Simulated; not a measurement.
## Nudged elastic band run: Mg6H2I12O

Input file:

```yaml
crystal:
  lattice:
    - [8.28, 0.0, 0.0]
    - [0.0, 6.88, 0.0]
    - [0.0, 0.0, 21.56092]
  atoms:
    - { symbol: Mg, position: [0.0, 0.0, 0.0463802] }
    - { symbol: I, position: [0.25, 0.25, 0.1018099] }
    - { symbol: I, position: [0.4991919, 0.73380527, 0.14150749] }
    - { symbol: Mg, position: [0.25036339, -0.03812183, 0.21943824] }
    - { symbol: I, position: [0.49683533, 0.2065481, 0.2608621] }
    - { symbol: I, position: [0.25020422, 0.69974623, 0.3172444] }
    - { symbol: Mg, position: [0.50530707, -0.06726558, 0.38915868] }
    - { symbol: I, position: [0.25023874, 0.17084116, 0.42934571] }
    - { symbol: I, position: [0.54545153, 0.67202236, 0.48648479] }
    - { symbol: Mg, position: [0.5, 0.0, 0.0463802] }
    - { symbol: I, position: [0.75, 0.25, 0.1018099] }
    - { symbol: I, position: [1.00065572, 0.73384272, 0.14146961] }
    - { symbol: Mg, position: [0.75022351, -0.02578555, 0.21793959] }
    - { symbol: I, position: [1.00369844, 0.20655998, 0.26069985] }
    - { symbol: I, position: [0.75026187, 0.69965671, 0.31004752] }
    - { symbol: Mg, position: [0.99599906, -0.06756457, 0.38853529] }
    - { symbol: I, position: [0.75091481, 0.18894383, 0.41975992] }
    - { symbol: I, position: [0.95419135, 0.67162885, 0.48664741] }
    - { symbol: O, position: [0.03564254, 1.12454691, 0.58685634] }
    - { symbol: H, position: [0.11344252, 1.16674492, 0.55581725] }
    - { symbol: H, position: [-0.01285613, 1.01088056, 0.5674929] }
basis:
  ecutwfc: 420.0
kpoints:
  mp_grid: { grid: [2, 2, 1] }
hamiltonian:
  xc: pbe
  dispersion: d3bj
scf:
  occupations: { method: gaussian, width: 0.02 }
  lower_state_search: "off"
neb:
  images: 7
  f_tol: 0.05
  initial_path: idpp
  max_iterations: 40
  spring: 1.0
  constraints: [{ sites: [0, 1, 9, 10] }]
  final_atoms:
    - { symbol: Mg, position: [0.0, 0.0, 0.04638021] }
    - { symbol: I, position: [0.25, 0.25, 0.1018099] }
    - { symbol: I, position: [0.500074, 0.73540243, 0.14333977] }
    - { symbol: Mg, position: [0.25168511, -0.02702525, 0.21595639] }
    - { symbol: I, position: [0.50088344, 0.20564509, 0.26331545] }
    - { symbol: I, position: [0.24424835, 0.70375175, 0.312069] }
    - { symbol: Mg, position: [0.50050078, -0.07753825, 0.38744031] }
    - { symbol: I, position: [0.25558316, 0.17230215, 0.42955136] }
    - { symbol: I, position: [0.56810014, 0.69105299, 0.5457331] }
    - { symbol: Mg, position: [0.5, 0.0, 0.04638021] }
    - { symbol: I, position: [0.75, 0.25, 0.1018099] }
    - { symbol: I, position: [1.00104081, 0.73593203, 0.14268686] }
    - { symbol: Mg, position: [0.75029511, -0.02802339, 0.21599451] }
    - { symbol: I, position: [1.00092011, 0.20750368, 0.26335437] }
    - { symbol: I, position: [0.75602649, 0.70281556, 0.31084231] }
    - { symbol: Mg, position: [0.99806201, -0.05291889, 0.38241356] }
    - { symbol: I, position: [0.74600785, 0.16726166, 0.43075768] }
    - { symbol: I, position: [1.0083815, 0.66427652, 0.48171543] }
    - { symbol: O, position: [0.50384051, 0.69047701, 0.43936862] }
    - { symbol: H, position: [-0.19223703, 0.68393652, 0.5096914] }
    - { symbol: H, position: [0.44886663, 0.56671212, 0.43341389] }
  order_check: true
```

Run as:

```bash
$ dft run input.yaml --threads 4 --pin off --max-ram 10240MiB --backend cpu --events-out ev --progress --plain --runs-dir out
```

Output, in part (warnings, iteration lines):

```
NEB end point (image 0): max|allowed force component| = 2.695e-2 eV/Å (the criterion of neb.relax_end_points is 1.000e-2)
NEB end point (image 8): max|allowed force component| = 2.326e-2 eV/Å (the criterion of neb.relax_end_points is 1.000e-2)
NEB iter   1: max|band force component| = 4.196e0 eV/Å  barrier→ = 6.0361 eV  barrier← = 4.8178 eV  Δτ_max = 0.2000 Å  (211 SCF iters)
NEB iter   2: max|band force component| = 3.591e0 eV/Å  barrier→ = 5.3524 eV  barrier← = 4.1341 eV  Δτ_max = 0.2000 Å  (119 SCF iters)
NEB iter   3: max|band force component| = 1.558e1 eV/Å  barrier→ = 4.5345 eV  barrier← = 3.3162 eV  Δτ_max = 0.1018 Å  (128 SCF iters)
NEB iter   4: max|band force component| = 4.314e0 eV/Å  barrier→ = 3.9850 eV  barrier← = 2.7667 eV  Δτ_max = 0.2000 Å  (144 SCF iters)
NEB iter   5: max|band force component| = 1.634e1 eV/Å  barrier→ = 2.7928 eV  barrier← = 1.5745 eV  Δτ_max = 0.1036 Å  (140 SCF iters)
NEB iter   6: max|band force component| = 2.481e0 eV/Å  barrier→ = 2.3247 eV  barrier← = 1.1064 eV  Δτ_max = 0.2000 Å  (118 SCF iters)
NEB iter   7: max|band force component| = 2.657e0 eV/Å  barrier→ = 2.2152 eV  barrier← = 0.9969 eV  Δτ_max = 0.2000 Å  (112 SCF iters)
NEB iter   8: max|band force component| = 2.693e0 eV/Å  barrier→ = 2.0743 eV  barrier← = 0.8560 eV  Δτ_max = 0.2000 Å  (118 SCF iters)
[... lines left out ...]
NEB iter  40: max|band force component| = 3.590e-1 eV/Å  barrier→ = 1.8986 eV  barrier← = 0.6803 eV  CI = image 5  Δτ_max = 0.0813 Å  (68 SCF iters)
Error: NEB band did not converge after 40 iterations: max|band force component| = 3.59e-1 eV/Å (threshold 5.0e-2); raise `neb.max_iterations` in a new run, which can start from the last band evaluated (`neb.initial_path`, with `crystal.atoms` and `neb.final_atoms` set to its first and last images), …
```

It did not converge within its limit. The band didn't meet its force threshold, so its energies are provisional: the largest band force was still 0.36 eV/Å, and over the last iterations the top stayed at 1.90 eV. Neighbouring images lie up to 2.4 Å apart, so the band is torn or far too coarse. Limits of this set-up: coarse k mesh, slab without dipole correction, a typed lattice constant that wasn't relaxed here.

Final band (atoms are numbered from 1 in the order of the input):

```csv
image,path coordinate (Å),energy (eV),Mg7–I9 (Å),O19–H20 (Å),Mg7–O19 (Å)
0,0.00,0.00,2.78,0.97,5.92
1,2.39,0.01,2.78,0.97,5.23
2,4.78,0.01,2.79,0.97,4.83
3,7.16,0.03,2.78,0.97,4.84
4,9.54,0.13,2.89,0.98,4.27
5,11.92,1.90,2.99,2.13,3.73
6,14.23,1.61,2.94,2.43,1.99
7,16.54,1.25,2.92,4.26,2.01
8,18.85,1.22,3.81,2.94,1.95
```

Time of the run: 49 min on 4 threads of AMD EPYC 9R14 (Zen 4) (shared host), peak memory 6.9 GiB.
